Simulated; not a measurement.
# AlH6OPSi: one molecule under many settings, part 2 of 2

Gaussian basis; the settings change from run to run.

## 9. B3LYP5/aug-pcseg-2

Set apart from the defaults: a point charge of -1.00 e beside it.

File in.yaml:

```yaml
crystal:
  periodic: [false, false, false]
  atoms:
    - {symbol: O, position_ang: [-1.323491, 1.582986, -0.033978]}
    - {symbol: P, position_ang: [-0.787275, 0.212309, 0.774163]}
    - {symbol: Al, position_ang: [1.439347, 0.714381, 1.174888]}
    - {symbol: Si, position_ang: [-0.382262, -1.222982, -0.914596]}
    - {symbol: H, position_ang: [-2.265033, 1.692119, 0.123900]}
    - {symbol: H, position_ang: [1.960358, 2.207930, 1.107282]}
    - {symbol: H, position_ang: [2.357463, -0.506306, 1.602584]}
    - {symbol: H, position_ang: [-1.667878, -1.567490, -1.578437]}
    - {symbol: H, position_ang: [0.549994, -0.725093, -1.965794]}
    - {symbol: H, position_ang: [0.201779, -2.438955, -0.287213]}
basis:
  gaussian: {orbitals: aug-pcseg-2, point_charges: [{charge: -1.00, position_ang: [6.829, 0.825, 0.752]}]}
hamiltonian: {xc: {name: B3LYP5}}
output: {forces: true}
```

Run with:

```
> dft run in.yaml --threads 2 --pin off --events-out ev --progress --plain --max-ram 4352MiB
```

Standard output:

```text
Functional definition: B3LYP5
  name "B3LYP5"
  cite "Stephens, Devlin, Chabalowski & Frisch, J. Phys. Chem. 98, 11623 (1994) doi:10.1021/j100096a001"
  cite "Becke, Phys. Rev. A 38, 3098 (1988) doi:10.1103/PhysRevA.38.3098"
  cite "Lee, Yang & Parr, Phys. Rev. B 37, 785 (1988) doi:10.1103/PhysRevB.37.785"
  cite "Vosko, Wilk & Nusair, Can. J. Phys. 58, 1200 (1980) doi:10.1139/p80-159"
  parameter a0 = 0.2
  parameter ax = 0.72
  parameter ac = 0.81
  exchange = (1 - a0 - ax)*slater_x + ax*b88_x + a0*exact_x
  correlation = (1 - ac)*vwn5_c + ac*lyp_c
1583 factors; their error is unknown
mean field evaluation 1: about -25901.1739 eV, gradient 5.4e1 eV
mean field evaluation 2: about -25885.3855 eV, gradient 1.0e2 eV
mean field evaluation 4: about -25906.4174 eV, gradient 4.2e0 eV
mean field evaluation 8: about -25906.4689 eV, gradient 4.7e-2 eV
mean field evaluation 16: about -25906.5516 eV, gradient 4.8e-5 eV
mean field -25906.55155907 eV, -952.0482097045 hartree, gradient 4.8e-5 eV, S^2 0.000000; 0 other end points of the search recorded, 0 dependent functions left out
the calculation of the forces begins
reference -25906.55192045 eV, -952.0482229848 hartree; 28, 28 occupied and 306, 306 virtual orbitals, 1583 factors
Total energy: -25906.55192045 eV, -952.0482229848 hartree
Atom 0 at    -1.323491     1.582986    -0.033978 Å, force    -0.320377     0.402083    -0.211738 eV/Å
Atom 1 at    -0.787275     0.212309     0.774163 Å, force     0.013767    -0.362863     0.286758 eV/Å
Atom 2 at     1.439347     0.714381     1.174888 Å, force     0.797074     0.099406     0.130119 eV/Å
Atom 3 at    -0.382262    -1.222982    -0.914596 Å, force     0.080708    -0.142745    -0.116290 eV/Å
Atom 4 at    -2.265033     1.692119     0.123900 Å, force     0.025168     0.057308    -0.045727 eV/Å
Atom 5 at     1.960358     2.207930     1.107282 Å, force    -0.204250    -0.075320     0.012023 eV/Å
Atom 6 at     2.357463    -0.506306     1.602584 Å, force    -0.233649     0.051497    -0.005364 eV/Å
Atom 7 at    -1.667878    -1.567490    -1.578437 Å, force     0.030086    -0.022134    -0.013546 eV/Å
Atom 8 at     0.549994    -0.725093    -1.965794 Å, force    -0.078548    -0.041110     0.038752 eV/Å
Atom 9 at     0.201779    -2.438955    -0.287213 Å, force    -0.065832     0.034770    -0.067419 eV/Å
Dipole moment:     0.157948     0.066408     0.083357 e Å
```

It took 21 s on 2 threads of Arm Neoverse V1, shared host; peak memory 1.3 GiB.

Largest force 0.814 eV/Å, dipole 0.92 D.

## 10. rPW86-PBE/cc-pVTZ-DK

Set apart from the defaults: density fitting with def2-universal-jkfit, D3(BJ) dispersion.

Changes to in.yaml since step 9:

```diff
@@ -14,4 +14,3 @@
 basis:
-  gaussian: {orbitals: aug-pcseg-2, point_charges: [{charge: -1.00, position_ang: [6.829, 0.825, 0.752]}]}
-hamiltonian: {xc: {name: B3LYP5}}
-output: {forces: true}
+  gaussian: {orbitals: cc-pVTZ-DK, fitting: {mean_field: def2-universal-jkfit}}
+hamiltonian: {xc: {name: rPW86-PBE}, dispersion: d3bj}
```

Launched as before.

Standard output:

```text
Functional definition: rPW86-PBE
  name "rPW86-PBE"
  cite "Murray, Lee & Langreth, J. Chem. Theory Comput. 5, 2754 (2009) doi:10.1021/ct900365q"
  cite "Perdew, Burke & Ernzerhof, Phys. Rev. Lett. 77, 3865 (1996) doi:10.1103/PhysRevLett.77.3865"
  parent pbe
  exchange = rpw86_x
  correlation = pbe_c
569 factors; integrals over basis functions are off by at most 1.2e0 eV
mean field evaluation 1: about -25984.3919 eV, gradient 6.1e1 eV
mean field evaluation 2: about -25903.9925 eV, gradient 1.7e2 eV
mean field evaluation 4: about -25990.6024 eV, gradient 1.3e1 eV
mean field evaluation 8: about -25991.2045 eV, gradient 1.3e-1 eV
mean field evaluation 16: about -25991.2032 eV, gradient 2.8e-5 eV
mean field -25991.20324936 eV, -955.1591019437 hartree, gradient 2.8e-5 eV, S^2 0.000000; 0 other end points of the search recorded, 0 dependent functions left out
reference -25991.20338485 eV, -955.1591069229 hartree; 28, 28 occupied and 188, 188 virtual orbitals, 569 factors
Total energy: -25991.44890415 eV, -955.1681295907 hartree
Relativity: scalar
```

It took 7.5 s on 2 threads of Arm Neoverse V1, shared host; peak memory 0.3 GiB.

## 11. All runs side by side

```
               level  charge  multiplicity               geometry  functions  energy (eV)   time
        RPBE/pcseg-2       0             1                relaxed        216   -25907.954  1.9 s
    B3LYP/def2-TZVPD       0             1                relaxed        223   -25912.146   10 s
 PBE0-DH/def2-mTZVPP       1             2                 scaled        130   -25931.238   25 s
     BLYP/def2-TZVPD       0             1                 scaled        223   -25955.559   12 s
 rPW86-PBE/def2-TZVP       0             1                relaxed        178   -25938.610   13 s
       HF/def2-TZVPP       0             1                relaxed        241   -25851.145    6 s
  wB97M-V/def2-TZVPD      -1             2                 scaled        223   -25907.000   39 s
  B3LYP5/aug-pcseg-2       0             1  relaxed, point charge        334   -25906.552   21 s
rPW86-PBE/cc-pVTZ-DK       0             1                relaxed        216   -25991.449  7.5 s
```

## 12. Outcome

What follows sums up all 2 parts.

| quantity | value |
| --- | --- |
| runs | 9 |
| quickest | RPBE/pcseg-2, 1.9 s |
| slowest | wB97M-V/def2-TZVPD, 39 s |
| spread of total energies, same state and geometry | 140.3 eV |
| dipole, same state and geometry | 0.67 to 1.07 D |

What this shows: wB97M-V/def2-TZVPD took 21 times as long as RPBE/pcseg-2. The jobs differ in tasks and options as well as level. Total energies at one charge and spin differ by 140 eV between levels, so only differences within one level mean anything. Some of these runs are scalar-relativistic and others not, which shifts the totals of all-electron atoms past neon by eV; core potentials, where a basis has them, take the core out of the total altogether. At the PBE0-D4/def2-TZVP geometry and in the same state, runs without warnings or point charges leave forces up to 1.30 eV/Å (HF/def2-TZVPP), against 2.9 eV/Å where the atoms were moved. At that geometry and state the dipole changes by 59 % between the lowest and highest value.
